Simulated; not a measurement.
# HfN: energy landscapes, part 2 of 3

The task, for HfN: disturb the structure and relax it again and break the symmetry and see whether a relaxation comes back.

DFT PBEsol, scalar-relativistic, plane waves, PAW. The steps go on from the part before.

## 5. Relaxation of the disturbed structure

File input.yaml:

```yaml
crystal:
  lattice:
    - [0.0, 2.2507757578, 2.2507757578]
    - [2.2507757578, 0.0, 2.2507757578]
    - [2.2507757578, 2.2507757578, 0.0]
  atoms:
    - { symbol: Hf, position: [-0.0159586667, -0.0030620902, 0.0144366739] }
    - { symbol: "N", position: [0.5159586667, 0.5030620902, 0.4855633261] }
basis:
  ecutwfc: 420
kpoints:
  mp_grid: { grid: [14, 14, 14] }
hamiltonian:
  xc: pbesol
scf:
  occupations: { method: gaussian, width: 0.15 }
output:
  forces: true
  stress: true
  eigenvalues: true
  write_density: true
  write_potential: true
  elf: true
  volumetric_format: npy
relax:
  adjacent_minimum: "off"
  f_tol: 0.01
  max_steps: 80
  cell: { stress_tol: 0.1 }
```

Command:

```bash
$ dft run input.yaml --threads 1 --pin off --max-ram 2560MiB --backend cpu --events-out ev --progress --plain --runs-dir out
```

The program printed:

```text
Warning: RAYON_NUM_THREADS=1 ignored (pool sized by the plan → 1); use --threads N
Engine: dft, aarch64-unknown-linux-gnu
Pseudopotentials: kind: paw
Pseudopotential: Hf, paw, valence charge 26, recommended cutoff 420 eV (normal), Hf.paw
Pseudopotential: N, paw, valence charge 5, recommended cutoff 420 eV (normal), N.paw
Functional definition: PBEsol
  exchange = pbesol_x
  correlation = pbesol_c
Crystal: 2 atoms, lattice volume = 22.805 Å³
Basis set: ecut = 420 eV, 459 PW (Γ), exchange–correlation on 48×48×48 points (8 copies of the dense FFT grid, shifted against one another)
Bands: 20, of which v1, the nominal top of the filled ones, is band 16 counted from 1 (15 counted from 0)
Symmetry: 1 space group operations
Space group: P1 (ITA 1), of the structure as read, at distance tolerance 2.8e-5 Å
k-points: 1376 of 2744 (time reversal used)
Non-local potential: Hf, projectors of the file, l = 0: 3, l = 1: 2, l = 2: 2, l = 3: 3
Non-local potential: N, projectors of the file, l = 0: 2, l = 1: 2, l = 2: 1
PAW form: soft (Blöchl's): semilocal exchange-correlation on the pseudo side does not see the compensation charge
PAW frozen core: Hf, regenerated for the run's functional, and the local potential with it (the file was generated under x = pbe(κ = 0.804, μ = 0.2195149727645171), c = pbe(β = 0.06672455060314922))
PAW frozen core: N, regenerated for the run's functional, and the local potential with it (the file was generated under x = pbe(κ = 0.804, μ = 0.2195149727645171), c = pbe(β = 0.06672455060314922))
PAW one-centre angular grid: Hf, 590 points (default); XC on 64 Gauss nodes
PAW one-centre angular grid: N, 110 points (default); XC on 64 Gauss nodes
Initial density: superposition of atomic densities (neutral atoms: chi_scale 0, normalization atom), corrected by the library's trained network
Initial wavefunctions: pseudopotential atomic-orbital guess
Functional: x = pbesol(κ = 0.804, μ = 0.12345679012345678), c = pbesol(β = 0.046)
SCF iter   1: F=—  HF=-15980.193965 eV  |F-HF|=—  |Δ(HF+E_count)|=         —  Δρ=9.08e-3  dr2=1.67e-2  ethr=1.77e-3  ⟨swp⟩=4.8  Hψ=113992  notcnv=0
preconditioner: auto → Kerker (q_TF=auto, 2.872 Å⁻¹)  [metal: Δε(μ)=0.002 eV  Ē_g=18.999 eV  σ=0.150 eV  W_gap=0.01  n_scr=14 (ndim 8)  ℏωp=41.9 eV  f_vac=0.000  D(μ)=0.76/eV (n_scr^D=8)]
SCF iter   2: F=—  HF=-15980.189557 eV  |F-HF|=—  |Δ(HF+E_count)|=   4.41e-3  Δρ=2.52e-3  dr2=1.08e-3  ethr=5.40e-5  ⟨swp⟩=1.6  Hψ=40237  notcnv=0
SCF iter   3: F=—  HF=-15980.189340 eV  |F-HF|=—  |Δ(HF+E_count)|=   2.17e-4  Δρ=9.27e-4  dr2=1.24e-4  ethr=3.47e-6  ⟨swp⟩=2.0  Hψ=31745  notcnv=0
SCF iter   4: F=—  HF=-15980.189330 eV  |F-HF|=—  |Δ(HF+E_count)|=   9.40e-6  Δρ=3.14e-4  dr2=1.58e-5  ethr=3.99e-7  ⟨swp⟩=2.0  Hψ=48501  notcnv=0
SCF iter   5: F=—  HF=-15980.189305 eV  |F-HF|=—  |Δ(HF+E_count)|=   2.51e-5  Δρ=9.70e-5  dr2=1.59e-6  ethr=5.11e-8  ⟨swp⟩=2.1  Hψ=48687  notcnv=0
SCF iter   6: F=—  HF=-15980.189307 eV  |F-HF|=—  |Δ(HF+E_count)|=   1.40e-6  Δρ=2.37e-5  dr2=8.02e-8  ethr=3.23e-10  ⟨swp⟩=7.9  Hψ=205392  notcnv=0
SCF iter   7: F=-15980.189307 eV  HF=-15980.189307 eV  |F-HF|=4.63e-9  |Δ(HF+E_count)|=   5.13e-8  Δρ=4.82e-6  dr2=3.78e-9  ethr=2.59e-10  ⟨swp⟩=9.1  Hψ=183209  notcnv=0
SCF 1 converged in 7 iterations: F = -15980.189307 eV  dr2 = 3.78e-9
relax step   1: F+E_penalty+E_count = -15980.18930661 eV  Δ(F+E_penalty+E_count) = +0.000e0 eV  max|allowed force component| = 1.028e0 eV/Å  Δτ_max = 0.0000 Å  P = +1.395 GPa  Ω = 22.805 Å³  (7 SCF iters, dr2 threshold 1.00e-7 eV, accepted)
Crystal: 2 atoms, lattice volume = 22.779 Å³
Initial density: handed on by an earlier stage of this run
Initial wavefunctions: those handed on with the density
iter 1 solved again at ethr=1.45e-5 eV; its pass at ethr=3.10e-3 eV (dr2=4.50e-3 eV) is discarded
SCF iter   1: F=—  HF=-15980.245213 eV  |F-HF|=—  |Δ(HF+E_count)|=         —  Δρ=6.56e-3  dr2=4.48e-3  ethr=1.45e-5  ⟨swp⟩=2.0  Hψ=128429  notcnv=0
preconditioner: auto → Kerker (q_TF=auto, 2.872 Å⁻¹)  [metal: Δε(μ)=0.012 eV  Ē_g=19.041 eV  σ=0.150 eV  W_gap=0.04  n_scr=14 (ndim 8)  ℏωp=41.9 eV  f_vac=0.000  D(μ)=0.76/eV (n_scr^D=8)]
SCF iter   2: F=—  HF=-15980.244003 eV  |F-HF|=—  |Δ(HF+E_count)|=   1.21e-3  Δρ=3.60e-3  dr2=1.74e-3  ethr=1.44e-5  ⟨swp⟩=1.0  Hψ=27520  notcnv=0
SCF iter   3: F=—  HF=-15980.243274 eV  |F-HF|=—  |Δ(HF+E_count)|=   7.29e-4  Δρ=5.63e-4  dr2=7.24e-5  ethr=5.61e-6  ⟨swp⟩=2.0  Hψ=48836  notcnv=0
SCF iter   4: F=—  HF=-15980.243264 eV  |F-HF|=—  |Δ(HF+E_count)|=   9.99e-6  Δρ=2.43e-4  dr2=8.88e-6  ethr=2.34e-7  ⟨swp⟩=2.0  Hψ=48923  notcnv=0
SCF iter   5: F=—  HF=-15980.243248 eV  |F-HF|=—  |Δ(HF+E_count)|=   1.65e-5  Δρ=1.00e-4  dr2=9.49e-7  ethr=2.86e-8  ⟨swp⟩=2.2  Hψ=49340  notcnv=0
SCF iter   6: F=-15980.243248 eV  HF=-15980.243248 eV  |F-HF|=3.50e-8  |Δ(HF+E_count)|=   1.80e-7  Δρ=2.37e-5  dr2=8.96e-8  ethr=6.45e-10  ⟨swp⟩=11.0  Hψ=252562  notcnv=0
SCF 2 converged in 6 iterations: F = -15980.243248 eV  dr2 = 8.96e-8
  Residual-converged pass: ⟨swp⟩=1.0  Hψ=33070  notcnv=0  max |occ|·‖R‖ = 7.1e-9 eV (tolerance 1.0e-8 eV)  dr2=8.96e-8  dr2_onsite=5.24e-9  max |Δocc| = 6.6e-13
relax step   2: F+E_penalty+E_count = -15980.24324794 eV  Δ(F+E_penalty+E_count) = -5.394e-2 eV  max|allowed force component| = 3.325e-1 eV/Å  Δτ_max = 0.0344 Å  P = +0.508 GPa  Ω = 22.779 Å³  energy of the carried Pulay correction = +8.406e-5 eV  (6 SCF iters, dr2 threshold 2.00e-7 eV, accepted)
Crystal: 2 atoms, lattice volume = 22.783 Å³
iter 1 solved again at ethr=3.16e-6 eV; its pass at ethr=3.10e-3 eV (dr2=9.80e-4 eV) is discarded
SCF iter   1: F=—  HF=-15980.249788 eV  |F-HF|=—  |Δ(HF+E_count)|=         —  Δρ=3.08e-3  dr2=9.80e-4  ethr=3.16e-6  ⟨swp⟩=2.0  Hψ=127193  notcnv=0
preconditioner: auto → Kerker (q_TF=auto, 2.872 Å⁻¹)  [metal: Δε(μ)=0.012 eV  Ē_g=19.047 eV  σ=0.150 eV  W_gap=0.04  n_scr=14 (ndim 8)  ℏωp=41.9 eV  f_vac=0.000  D(μ)=0.75/eV (n_scr^D=8)]
SCF iter   2: F=—  HF=-15980.249522 eV  |F-HF|=—  |Δ(HF+E_count)|=   2.66e-4  Δρ=1.69e-3  dr2=3.79e-4  ethr=3.16e-6  ⟨swp⟩=1.0  Hψ=27520  notcnv=0
SCF iter   3: F=—  HF=-15980.249372 eV  |F-HF|=—  |Δ(HF+E_count)|=   1.50e-4  Δρ=2.64e-4  dr2=1.60e-5  ethr=1.22e-6  ⟨swp⟩=2.0  Hψ=48824  notcnv=0
SCF iter   4: F=—  HF=-15980.249354 eV  |F-HF|=—  |Δ(HF+E_count)|=   1.79e-5  Δρ=6.28e-5  dr2=4.48e-7  ethr=5.16e-8  ⟨swp⟩=2.0  Hψ=47005  notcnv=0
SCF iter   5: F=—  HF=-15980.249354 eV  |F-HF|=—  |Δ(HF+E_count)|=   1.23e-7  Δρ=3.31e-5  dr2=1.43e-7  ethr=6.45e-10  ⟨swp⟩=10.9  Hψ=256271  notcnv=0
SCF iter   6: F=-15980.249354 eV  HF=-15980.249354 eV  |F-HF|=7.36e-8  |Δ(HF+E_count)|=   2.07e-7  Δρ=1.50e-5  dr2=3.15e-8  ethr=4.62e-10  ⟨swp⟩=9.1  Hψ=188480  notcnv=0
SCF 3 converged in 6 iterations: F = -15980.249354 eV  dr2 = 3.15e-8
  Residual-converged pass: ⟨swp⟩=1.0  Hψ=33052  notcnv=0  max |occ|·‖R‖ = 7.1e-9 eV (tolerance 1.0e-8 eV)  dr2=3.15e-8  dr2_onsite=7.85e-8  max |Δocc| = 3.4e-10
relax step   3: F+E_penalty+E_count = -15980.24935357 eV  Δ(F+E_penalty+E_count) = -6.106e-3 eV  max|allowed force component| = 6.949e-3 eV/Å  Δτ_max = 0.0159 Å  P = +0.326 GPa  Ω = 22.783 Å³  energy of the carried Pulay correction = +7.340e-5 eV  (6 SCF iters, dr2 threshold 2.00e-7 eV, accepted)
Crystal: 2 atoms, lattice volume = 22.789 Å³
iter 1 solved again at ethr=3.05e-8 eV; its pass at ethr=3.10e-3 eV (dr2=9.45e-6 eV) is discarded
SCF iter   1: F=—  HF=-15980.249449 eV  |F-HF|=—  |Δ(HF+E_count)|=         —  Δρ=2.68e-4  dr2=1.08e-5  ethr=3.05e-8  ⟨swp⟩=2.5  Hψ=141460  notcnv=0
preconditioner: auto → Kerker (q_TF=auto, 2.872 Å⁻¹)  [metal: Δε(μ)=0.033 eV  Ē_g=19.047 eV  σ=0.150 eV  W_gap=0.12  n_scr=14 (ndim 8)  ℏωp=41.9 eV  f_vac=0.000  D(μ)=0.76/eV (n_scr^D=8)]
SCF iter   2: F=—  HF=-15980.249445 eV  |F-HF|=—  |Δ(HF+E_count)|=   4.24e-6  Δρ=1.58e-4  dr2=4.33e-6  ethr=3.05e-8  ⟨swp⟩=1.0  Hψ=27544  notcnv=0
SCF iter   3: F=—  HF=-15980.249443 eV  |F-HF|=—  |Δ(HF+E_count)|=   1.77e-6  Δρ=2.99e-5  dr2=2.16e-7  ethr=1.40e-8  ⟨swp⟩=2.0  Hψ=42925  notcnv=0
SCF iter   4: F=-15980.249443 eV  HF=-15980.249443 eV  |F-HF|=2.83e-8  |Δ(HF+E_count)|=   8.90e-8  Δρ=1.59e-5  dr2=3.56e-8  ethr=6.45e-10  ⟨swp⟩=9.6  Hψ=195822  notcnv=0
SCF 4 converged in 4 iterations: F = -15980.249443 eV  dr2 = 3.56e-8
  Residual-converged pass: ⟨swp⟩=1.0  Hψ=33062  notcnv=0  max |occ|·‖R‖ = 7.1e-9 eV (tolerance 1.0e-8 eV)  dr2=3.56e-8  dr2_onsite=2.03e-8  max |Δocc| = 3.0e-10
relax step   4: F+E_penalty+E_count = -15980.24944294 eV  Δ(F+E_penalty+E_count) = -8.937e-5 eV  max|allowed force component| = 4.290e-5 eV/Å  Δτ_max = 0.0004 Å  P = +0.247 GPa  Ω = 22.789 Å³  energy of the carried Pulay correction = +5.303e-5 eV  (4 SCF iters, dr2 threshold 2.00e-7 eV, accepted)
Crystal: 2 atoms, lattice volume = 22.808 Å³
iter 1 solved again at ethr=1.12e-8 eV; its pass at ethr=3.10e-3 eV (dr2=3.46e-6 eV) is discarded
SCF iter   1: F=—  HF=-15980.249396 eV  |F-HF|=—  |Δ(HF+E_count)|=         —  Δρ=1.23e-4  dr2=3.31e-6  ethr=1.12e-8  ⟨swp⟩=2.1  Hψ=130221  notcnv=0
preconditioner: auto → Kerker (q_TF=auto, 2.871 Å⁻¹)  [metal: Δε(μ)=0.034 eV  Ē_g=19.043 eV  σ=0.150 eV  W_gap=0.13  n_scr=14 (ndim 8)  ℏωp=41.9 eV  f_vac=0.000  D(μ)=0.76/eV (n_scr^D=8)]
SCF iter   2: F=—  HF=-15980.249394 eV  |F-HF|=—  |Δ(HF+E_count)|=   2.48e-6  Δρ=2.99e-5  dr2=1.87e-7  ethr=1.07e-8  ⟨swp⟩=2.0  Hψ=36290  notcnv=0
SCF iter   3: F=-15980.249394 eV  HF=-15980.249394 eV  |F-HF|=1.64e-8  |Δ(HF+E_count)|=   1.50e-8  Δρ=1.55e-5  dr2=4.65e-8  ethr=5.32e-10  ⟨swp⟩=8.5  Hψ=179292  notcnv=0
SCF 5 converged in 3 iterations: F = -15980.249394 eV  dr2 = 4.65e-8
relax step   5: F+E_penalty+E_count = -15980.24939390 eV  Δ(F+E_penalty+E_count) = +4.904e-5 eV  max|allowed force component| = 3.107e-5 eV/Å  Δτ_max = 0.0000 Å  P = +0.000 GPa  Ω = 22.808 Å³  energy of the carried Pulay correction = -1.106e-5 eV  (3 SCF iters, dr2 threshold 1.65e-7 eV, accepted)
Initial wavefunctions: pseudopotential atomic-orbital guess (no wavefunctions were taken with the density)
iter 1 solved again at ethr=9.09e-9 eV; its pass at ethr=3.10e-3 eV (dr2=2.82e-6 eV) is discarded
SCF iter   1: F=—  HF=-15980.249441 eV  |F-HF|=—  |Δ(HF+E_count)|=         —  Δρ=1.61e-5  dr2=4.69e-8  ethr=9.09e-9  ⟨swp⟩=3.6  Hψ=202924  notcnv=0
SCF iter   2: F=—  HF=-15980.249439 eV  |F-HF|=—  |Δ(HF+E_count)|=   1.74e-6  Δρ=1.13e-5  dr2=2.76e-8  ethr=1.51e-10  ⟨swp⟩=2.4  Hψ=46809  notcnv=0
SCF iter   3: F=—  HF=-15980.249439 eV  |F-HF|=—  |Δ(HF+E_count)|=   1.88e-9  Δρ=4.34e-6  dr2=4.25e-9  ethr=8.90e-11  ⟨swp⟩=2.0  Hψ=40671  notcnv=0
SCF iter   4: F=—  HF=-15980.249439 eV  |F-HF|=—  |Δ(HF+E_count)|=   4.63e-9  Δρ=1.12e-6  dr2=2.41e-10  ethr=1.37e-11  ⟨swp⟩=2.0  Hψ=47262  notcnv=0
SCF iter   5: F=—  HF=-15980.249439 eV  |F-HF|=—  |Δ(HF+E_count)|=  4.07e-10  Δρ=4.57e-7  dr2=3.81e-11  ethr=1.00e-12  ⟨swp⟩=6.8  Hψ=145504  notcnv=0
SCF iter   6: F=-15980.249439 eV  HF=-15980.249439 eV  |F-HF|=3.64e-12  |Δ(HF+E_count)|=  2.73e-11  Δρ=1.68e-7  dr2=4.35e-12  ethr=1.00e-12  ⟨swp⟩=6.0  Hψ=133048  notcnv=0
SCF 6 converged in 6 iterations: F = -15980.249439 eV  dr2 = 4.35e-12
relax step   6: F+E_penalty+E_count = -15980.24943935 eV  Δ(F+E_penalty+E_count) = -4.545e-5 eV  max|allowed force component| = 2.729e-5 eV/Å  Δτ_max = 0.0000 Å  P = +0.003 GPa  Ω = 22.808 Å³  stress off target by 7.18e-3 GPa  SCF on the basis re-selected at this cell (its energy is not comparable with the rows above)  (6 SCF iters)
basis re-selected at this cell: Δ(F+E_penalty+E_count) = -4.545e-5 eV, ΔP = +0.002 GPa vs the last step (what re-selecting the basis moved, of the pressure what is left beyond the Pulay correction that the steps carried, after the strain that the cell walked since its last selection, with what the two solves' SCF thresholds leave and, on support functions, any second-order correction that the steps lacked; it is no measure of the basis error at this ecutwfc). This SCF's stress stands 7.18e-3 GPa from its target on what of the cell is left free (relax.cell.stress_tol is 1.00e-1 GPa) and its largest allowed force component is 2.73e-5 eV/Å (relax.f_tol is 1.00e-2 eV/Å): within both
SCF converged after 6 iterations
Free energy (F): -15980.249439 eV
Harris-Foulkes:  -15980.249439 eV  (|F-HF|=3.64e-12)
Internal energy: -15980.240940 eV  (E = F + TS)
E sigma→0 (E₀):  -15980.245190 eV
Entropy (-TS):   -0.008500 eV (-4.250 meV/atom)
Fermi energy:    23.966232 eV
--- Per-component energies (eV) ---
  E_band       = 186.797297
  E_kinetic    = 557.407265
  E_local      = -4694.122531  (includes V_loc(G=0)·N_el)
  E_nonlocal   = -1192.586281
  E_hartree    = 2229.905787
  E_xc         = -359.055067
  E_vxc        = -344.581483  (∫ρ·V_xc dr)
  E_paw        = -6929.700185  (= ΣΔE_a)
  E_vpaw       = 1400.868699  (= ΣTr[D̂ρ^β])
  E_aug_tail   = 0.000093  (compensation charges beyond the density's cutoff)
  E_ewald      = -5593.369212
  E_core_change = 1.279190  (= ΣΔE_core)
  E_smearing   = -0.008500  (= −TS)
  E_closure    = 0.000000  (closes the sum)
  Σ components = -15980.249439   (vs F -15980.249439, Δ=0.00e0)
--- Forces (eV/Å), atoms counted from 1 ---
  atom   1  Hf     0.00000479     0.00000029    -0.00002728
  atom   2  N     -0.00000481    -0.00000029     0.00002729
  max |Σ_I F_I| component: 1.38e-8 eV/Å
--- Stress (GPa, compression-positive) ---
        0.002993      -0.000436      -0.001907
       -0.000436      -0.001068       0.000411
       -0.001907       0.000411       0.006270
  P = ⅓ Tr σ = 0.0027 GPa (0.027 kbar)
--- Band table (eV; the first three rows and the last of 1376) ---
  k-point 0: bands = ["-38.6652", "-7.0671", "-7.0671", "-7.0671", "6.4488", "11.3871", "11.3871", "11.3871", "11.4233", "11.5273", "11.5273", "11.5273", "21.0578", "21.0578", "21.0579", "23.5651", "23.5652", "23.5654", "25.8417", "25.9141"]
  k-point 1: bands = ["-38.6620", "-7.1224", "-7.0716", "-7.0716", "6.5685", "11.3881", "11.3916", "11.3916", "11.4260", "11.5234", "11.5234", "11.5274", "20.5238", "20.7357", "20.7357", "23.7240", "23.7466", "23.7467", "26.2185", "26.3222"]
  k-point 2: bands = ["-38.6530", "-7.2741", "-7.0842", "-7.0842", "6.9062", "11.3931", "11.4045", "11.4045", "11.4339", "11.5129", "11.5129", "11.5279", "19.4016", "20.0369", "20.0370", "23.9775", "24.2095", "24.2096", "27.1329", "27.3401"]
  k-point 1375: bands = ["-38.6000", "-8.0768", "-7.1569", "-7.1568", "9.0644", "11.4497", "11.4497", "11.4779", "11.5015", "11.5015", "11.5304", "11.6798", "14.9781", "17.7024", "17.7026", "27.2723", "27.7013", "27.7015", "28.4445", "32.9324"]
--- Relaxed structure (5 steps of the walk, 5 accepted, 1 SCFs on fresh bases) ---
  F+E_penalty+E_count = -15980.24943935 eV   max|allowed force component| = 2.729e-5 eV/Å   (the final SCF, on the basis selected at the relaxed cell)
  cell:  # Å, volume = 22.8082 Å³
    - [2.247298188287839e-5, 2.2508990543133667, 2.250866753614177]
    - [2.2509034075757066, 2.417222250081309e-7, 2.250888984873835]
    - [2.2508892945005132, 2.2509071724978313, 1.4354797418489105e-5]
  atoms:
    - { symbol: Hf, position: [2.90343947338699e-7, 2.083068671023372e-7, -2.9576867094286176e-7] }
    - { symbol: N, position: [0.49999970965605267, 0.49999979169313286, 0.500000295768671] }
```

Run time: 8 min. Hardware: 1 thread of Arm Neoverse V1, shared host; peak memory 0.97 GiB.

Step by step:

| step | energy from step 1 (eV/cell) | largest force component (eV/Å) | pressure (GPa) | volume (Å³) |
| --- | --- | --- | --- | --- |
| 1 | 0.0000 | 1.0282 | 1.40 | 22.80 |
| 2 | -0.0539 | 0.3325 | 0.51 | 22.78 |
| 3 | -0.0600 | 0.0069 | 0.33 | 22.78 |
| 4 | -0.0601 | 0.0000 | 0.25 | 22.79 |
| 5 | -0.0601 | 0.0000 | 0.00 | 22.81 |
| 6 | -0.0601 | 0.0000 | 0.00 | 22.81 |

Step 1 is the start. Step 6 repeats the geometry before it on a plane-wave basis chosen anew for that cell, so its energy need not be comparable with the rows above.

|  | before | after | change |
| --- | --- | --- | --- |
| a (Å) | 3.183 | 3.183 | 0.0 % |
| b (Å) | 3.183 | 3.183 | 0.0 % |
| c (Å) | 3.183 | 3.183 | 0.0 % |
| volume (Å³/atom) | 11.40 | 11.40 | 0.0 % |
| shortest distance (Å) | 2.166 | 2.251 | +3.9 % |
| space group (0.01 Å) | P1 | Fm-3m | changed |

The maps below are laid out on this run's own conventional cell (a, b, c = 4.502, 4.502, 4.502 Å).

Density in a lattice plane of the grid's cell (edges 4.50 and 4.50 Å, at 0.000 of the third edge), which holds Hf and N.

Ten even steps from ' ' (0.20 e/Å³) to '@' (35.47 e/Å³):
```
##**==::                                  ::==**
==--::..                                  ..::--
....                                          ..
                                                
                                                
                                                
                      ......                    
                  ..::--==--::..                
                  ::==**##**==::                
                ..::++%%@@%%++::..              
                  ::==**##**==::                
                  ..::--==--::..                
                      ......                    
                                                
                                                
                                                
....                                          ..
==--::..                                  ..::--
##**==::                                  ::==**
@@%%++::..                              ..::++%%
```
Columns run along the first of these edges and rows up along the second, over one cell in 24 and 20 even steps from the bottom left corner. Atoms in the plane (fractional): Hf at (0.00, 0.00), Hf at (0.50, 0.50), N at (0.00, 0.50), N at (0.50, 1.00).

ELF in the same plane.

Ten even steps from '0' (0.00) to '9' (0.84):
```
999963258974247985236999
999742247998789974224799
877521246889998864212567
433211134556665543111233
222221112222222221112222
665543111233433211134556
998864212577876521246889
789974224799999742247998
247985236999999963258974
026985236999899963258962
247985236999999963258974
789974224799999742247998
998864212567877521246889
665543111233433211134556
222221112222222221112222
433211134556665543111233
876521246889998864212577
999742247998789974224799
999963258974247985236999
899963258962026985236999
```
Columns run along the first of these edges and rows up along the second, over one cell in 24 and 20 even steps from the bottom left corner. Atoms in the plane (fractional): Hf at (0.00, 0.00), Hf at (0.50, 0.50), N at (0.00, 0.50), N at (0.50, 1.00).

Both are smooth fields of the valence electrons: close to the nuclei they are not physical.

The highest ELF values outside the cores: 0.81 in the shell around N, 0.7 Å from N.

[end of part 2 of 3]
